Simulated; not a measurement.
# RbBa3: a listed cell, distorted in several ways, part 2 of 2

How do energy, forces, pressure and gap of RbBa3 change under further strains and shifts, swapped elements, distortions that keep the symmetry, other functionals? Each case is one self-consistent run.

DFT PBE, scalar-relativistic, plane waves, PAW. Earlier steps stand in the parts before.

## (6) Substitution of an element, cell strained: Rb → Na, first probe

What differs from the listed cell: Na takes all sites of Rb, and lengths are scaled by 0.963 as a first guess of the size; strain xx, yy, zz, yz, xz, xy = +1.3, +1.3, +1.3, +0.0, +0.0, +0.0 %.

input.yaml

```yaml
crystal:
  lattice:
    - [0.0, 5.0531651976, 5.0531651976]
    - [5.0531651976, 0.0, 5.0531651976]
    - [5.0531651976, 5.0531651976, 0.0]
  atoms:
    - { symbol: Na, position: [0.0, 0.0, 0.0] }
    - { symbol: Ba, position: [0.25, 0.25, 0.25] }
    - { symbol: Ba, position: [0.75, 0.75, 0.75] }
    - { symbol: Ba, position: [0.5, 0.5, 0.5] }
basis:
  ecutwfc: 420
kpoints:
  mp_grid: { grid: [4, 4, 4] }
hamiltonian:
  xc: pbe
scf:
  occupations: { method: gaussian, width: 0.1 }
output:
  forces: true
  stress: true
  eigenvalues: true
```

Output, cut to the lines that bear on the results:

```text
[...]
SCF converged after 7 iterations
Free energy (F): -19334.674638 eV
[...]
E sigma→0 (E₀):  -19334.654817 eV
Entropy (-TS):   -0.039641 eV (-9.910 meV/atom)
Fermi energy:    4.285598 eV
[...]
--- Forces (eV/Å), atoms counted from 1 ---
  atom   1  Na    -0.00000000    -0.00000000    -0.00000000
  atom   2  Ba    -0.00000000     0.00000000     0.00000000
  atom   3  Ba     0.00000000     0.00000000    -0.00000000
  atom   4  Ba     0.00000000    -0.00000000    -0.00000000
[...]
--- Stress (GPa, compression-positive) ---
       -0.556010      -0.000000       0.000000
       -0.000000      -0.556010       0.000000
       -0.000000       0.000000      -0.556010
  P = ⅓ Tr σ = -0.5560 GPa (-5.560 kbar)
--- Band table (eV; the first three rows and the last of 8) ---
  k-point 0: bands = ["-48.3384", "-24.9188", "-24.8987", "-24.8623", "-20.2579", "-20.2579", "-20.2579", "-10.1439", "-10.1439", "-10.1439", "-10.0857", "-10.0857", "-10.0857", "-9.9348", "-9.9348", "-9.9348", "1.5878", "4.1954", "4.1954", "4.5379", "4.5379", "4.5379", "5.1064", "5.1064"]
[...]
```

Run time: 3.1 s. Hardware: 1 thread of an Arm CPU, shared host; peak memory 0.42 GiB.

## (7) Substitution of an element, cell strained: Rb → Na

input.yaml, as its differences from that of step 6:

```diff
@@ -13,3 +13,3 @@
 kpoints:
-  mp_grid: { grid: [4, 4, 4] }
+  mp_grid: { grid: [8, 8, 8] }
 hamiltonian:
```

Output, cut to the lines that bear on the results:

```text
Warning: RAYON_NUM_THREADS=1 ignored (pool sized by the plan → 1); use --threads N
[...]
Pseudopotentials: kind: paw
Pseudopotential: Na, paw, valence charge 9, recommended cutoff 420 eV (normal), Na.paw
Pseudopotential: Ba, paw, valence charge 10, recommended cutoff 420 eV (normal), Ba.paw
Functional definition: PBE
[...]
Crystal: 4 atoms, lattice volume = 258.060 Å³
Basis set: ecut = 420 eV, 5029 PW (Γ), exchange–correlation on 96×96×96 points (8 copies of the dense FFT grid, shifted against one another)
Bands: 24, of which v1, the nominal top of the filled ones, is band 20 counted from 1 (19 counted from 0)
Symmetry: 48 space group operations
Space group: Fm-3m (ITA 225), of the structure as read, at distance tolerance 6.4e-5 Å
k-points: 29 of 512
[...]
SCF iter   1: F=—  HF=-19334.669811 eV  |F-HF|=—  |Δ(HF+E_count)|=         —  Δρ=1.10e-3  dr2=4.57e-3  ethr=1.77e-3  ⟨swp⟩=8.8  Hψ=3839  notcnv=0
[...]
SCF iter   7: F=-19334.671141 eV  HF=-19334.671141 eV  |F-HF|=1.86e-8  |Δ(HF+E_count)|=   3.24e-7  Δρ=2.97e-6  dr2=3.51e-8  ethr=2.56e-10  ⟨swp⟩=6.4  Hψ=4494  notcnv=0
[...]
SCF converged after 7 iterations
Free energy (F): -19334.671141 eV
[...]
E sigma→0 (E₀):  -19334.651672 eV
Entropy (-TS):   -0.038937 eV (-9.734 meV/atom)
Fermi energy:    4.291615 eV
[...]
--- Forces (eV/Å), atoms counted from 1 ---
  atom   1  Na    -0.00000000     0.00000000     0.00000000
  atom   2  Ba    -0.00000000    -0.00000000    -0.00000000
  atom   3  Ba     0.00000000     0.00000000    -0.00000000
  atom   4  Ba     0.00000000    -0.00000000     0.00000000
[...]
--- Stress (GPa, compression-positive) ---
       -0.613810       0.000000      -0.000000
       -0.000000      -0.613810      -0.000000
       -0.000000      -0.000000      -0.613810
  P = ⅓ Tr σ = -0.6138 GPa (-6.138 kbar)
--- Band table (eV; the first three rows and the last of 29) ---
[... band rows left out ...]
[...]
```

It took 9.4 s on 1 thread of an Arm CPU, shared host; peak memory 0.49 GiB.

## (8) A change within the space group

The change: strain xx, yy, zz, yz, xz, xy = +4.6, +4.6, +4.6, +0.0, +0.0, +0.0 %.

input.yaml, as its differences from that of step 7:

```diff
@@ -2,7 +2,7 @@
   lattice:
-    - [0.0, 5.0531651976, 5.0531651976]
-    - [5.0531651976, 0.0, 5.0531651976]
-    - [5.0531651976, 5.0531651976, 0.0]
+    - [0.0, 5.4200062455, 5.4200062455]
+    - [5.4200062455, 0.0, 5.4200062455]
+    - [5.4200062455, 5.4200062455, 0.0]
   atoms:
-    - { symbol: Na, position: [0.0, 0.0, 0.0] }
+    - { symbol: Rb, position: [0.0, 0.0, 0.0] }
     - { symbol: Ba, position: [0.25, 0.25, 0.25] }
```

Output, cut to the lines that bear on the results:

```text
Warning: RAYON_NUM_THREADS=1 ignored (pool sized by the plan → 1); use --threads N
[...]
Pseudopotentials: kind: paw
Pseudopotential: Rb, paw, valence charge 9, recommended cutoff 420 eV (normal), Rb.paw
Pseudopotential: Ba, paw, valence charge 10, recommended cutoff 420 eV (normal), Ba.paw
Functional definition: PBE
[...]
Crystal: 4 atoms, lattice volume = 318.441 Å³
Basis set: ecut = 420 eV, 6231 PW (Γ), exchange–correlation on 108×108×108 points (8 copies of the dense FFT grid, shifted against one another)
Bands: 24, of which v1, the nominal top of the filled ones, is band 20 counted from 1 (19 counted from 0)
Symmetry: 48 space group operations
Space group: Fm-3m (ITA 225), of the structure as read, at distance tolerance 6.8e-5 Å
k-points: 29 of 512
[...]
SCF iter   1: F=—  HF=-21115.330691 eV  |F-HF|=—  |Δ(HF+E_count)|=         —  Δρ=1.03e-3  dr2=3.92e-3  ethr=1.77e-3  ⟨swp⟩=9.5  Hψ=3894  notcnv=0
[...]
SCF iter   7: F=-21115.335036 eV  HF=-21115.335036 eV  |F-HF|=1.52e-8  |Δ(HF+E_count)|=   2.55e-8  Δρ=1.32e-6  dr2=2.34e-8  ethr=2.56e-10  ⟨swp⟩=4.4  Hψ=2440  notcnv=0
[...]
SCF converged after 7 iterations
Free energy (F): -21115.335036 eV
[...]
E sigma→0 (E₀):  -21115.314812 eV
Entropy (-TS):   -0.040449 eV (-10.112 meV/atom)
Fermi energy:    3.792211 eV
[...]
--- Forces (eV/Å), atoms counted from 1 ---
  atom   1  Rb    -0.00000000    -0.00000000    -0.00000000
  atom   2  Ba     0.00000000    -0.00000000     0.00000000
  atom   3  Ba    -0.00000000    -0.00000000     0.00000000
  atom   4  Ba     0.00000000    -0.00000000     0.00000000
[...]
--- Stress (GPa, compression-positive) ---
       -0.734537       0.000000      -0.000000
        0.000000      -0.734537       0.000000
        0.000000      -0.000000      -0.734537
  P = ⅓ Tr σ = -0.7345 GPa (-7.345 kbar)
--- Band table (eV; the first three rows and the last of 29) ---
[... band rows left out ...]
[...]
```

Wall time 13 s (1 thread of an Arm CPU, shared host); peak memory 0.56 GiB.

## (9) Functional and cell changed: r2SCAN

Against the listed cell: strain xx, yy, zz, yz, xz, xy = -0.9, -0.9, -0.9, +0.0, +0.0, +0.0 %.

input.yaml, as its differences from that of step 8:

```diff
@@ -2,5 +2,5 @@
   lattice:
-    - [0.0, 5.4200062455, 5.4200062455]
-    - [5.4200062455, 0.0, 5.4200062455]
-    - [5.4200062455, 5.4200062455, 0.0]
+    - [0.0, 5.1340064895, 5.1340064895]
+    - [5.1340064895, 0.0, 5.1340064895]
+    - [5.1340064895, 5.1340064895, 0.0]
   atoms:
@@ -11,3 +11,3 @@
 basis:
-  ecutwfc: 420
+  ecutwfc: 500
 kpoints:
@@ -15,3 +15,3 @@
 hamiltonian:
-  xc: pbe
+  xc: r2scan
 scf:
```

Output, cut to the lines that bear on the results:

```text
Warning: RAYON_NUM_THREADS=1 ignored (pool sized by the plan → 1); use --threads N
[...]
Pseudopotentials: kind: paw
Pseudopotential: Rb, paw, valence charge 9, recommended cutoff 500 eV (meta_gga), Rb.paw
Pseudopotential: Ba, paw, valence charge 10, recommended cutoff 500 eV (meta_gga), Ba.paw
Functional definition: r2SCAN
[...]
Crystal: 4 atoms, lattice volume = 270.645 Å³
Basis set: ecut = 500 eV, 6855 PW (Γ), exchange–correlation on 216×216×216 points (64 copies of the dense FFT grid, shifted against one another)
Bands: 24, of which v1, the nominal top of the filled ones, is band 20 counted from 1 (19 counted from 0)
Symmetry: 48 space group operations
Space group: Fm-3m (ITA 225), of the structure as read, at distance tolerance 6.5e-5 Å
k-points: 29 of 512
[...]
SCF iter   1: F=—  HF=-21170.656629 eV  |F-HF|=—  |Δ(HF+E_count)|=         —  Δρ=2.54e-3  dr2=2.44e-2  dr2_τ=3.51e-3  ethr=1.77e-3  ⟨swp⟩=9.1  Hψ=3929  notcnv=0
[...]
SCF iter   7: F=-21170.784656 eV  HF=-21170.784656 eV  |F-HF|=3.30e-8  |Δ(HF+E_count)|=   4.52e-8  Δρ=3.76e-6  dr2=9.41e-8  dr2_τ=1.76e-9  ethr=2.56e-10  ⟨swp⟩=6.7  Hψ=3912  notcnv=0
[...]
SCF converged after 7 iterations
Free energy (F): -21170.784656 eV
[...]
E sigma→0 (E₀):  -21170.767868 eV
Entropy (-TS):   -0.033577 eV (-8.394 meV/atom)
Fermi energy:    4.832843 eV
[...]
--- Forces (eV/Å), atoms counted from 1 ---
  atom   1  Rb    -0.00000000     0.00000000     0.00000000
  atom   2  Ba     0.00000000     0.00000000     0.00000000
  atom   3  Ba     0.00000000     0.00000000     0.00000000
  atom   4  Ba     0.00000000     0.00000000     0.00000000
[...]
--- Stress (GPa, compression-positive) ---
        0.367005      -0.000000      -0.000000
       -0.000000       0.367005      -0.000000
        0.000000       0.000000       0.367005
  P = ⅓ Tr σ = 0.3670 GPa (3.670 kbar)
--- Band table (eV; the first three rows and the last of 29) ---
[... band rows left out ...]
[...]
```

Run time: 26 s. Hardware: 1 thread of an Arm CPU, shared host; peak memory 1.1 GiB.

## (10) All points side by side

This closing draws on all 2 parts.

| step | case | energy (meV/atom) | pressure (GPa) | largest force (eV/Å) | gap on the mesh (eV) |
| --- | --- | --- | --- | --- | --- |
| 2 | another functional, on a distorted cell: LDA | n/a | -1.5 | 0.00 | 0.00 |
| 3 | a distortion of lower symmetry | +0.0 | -0.2 | 0.16 | 0.00 |
| 4 | a distortion that keeps the symmetry | -3.4* | -0.4 | 0.00 | 0.00 |
| 5 | a distortion that keeps the symmetry | -0.7* | 0.7 | 0.00 | 0.00 |
| 7 | substitution of an element, cell strained: Rb → Na | n/a | -0.6 | 0.00 | 0.00 |
| 8 | a change within the space group | +15.0* | -0.7 | 0.00 | 0.00 |
| 9 | functional and cell changed: r2SCAN | n/a | 0.4 | 0.00 | 0.00 |

Energies are counted from step 3, with the smearing taken to zero; a star marks another k mesh, which can shift energies by itself, so starred rows don't rank against the others. Other atoms or functionals have another zero of energy (n/a). A gap of 0.00 means none on the mesh at this level.

Among the distorted cells of the listed formula and level the largest force, 0.16 eV/Å, acts on Rb1 in step 3. The distorted cells of the listed formula and level show no gap on the mesh.
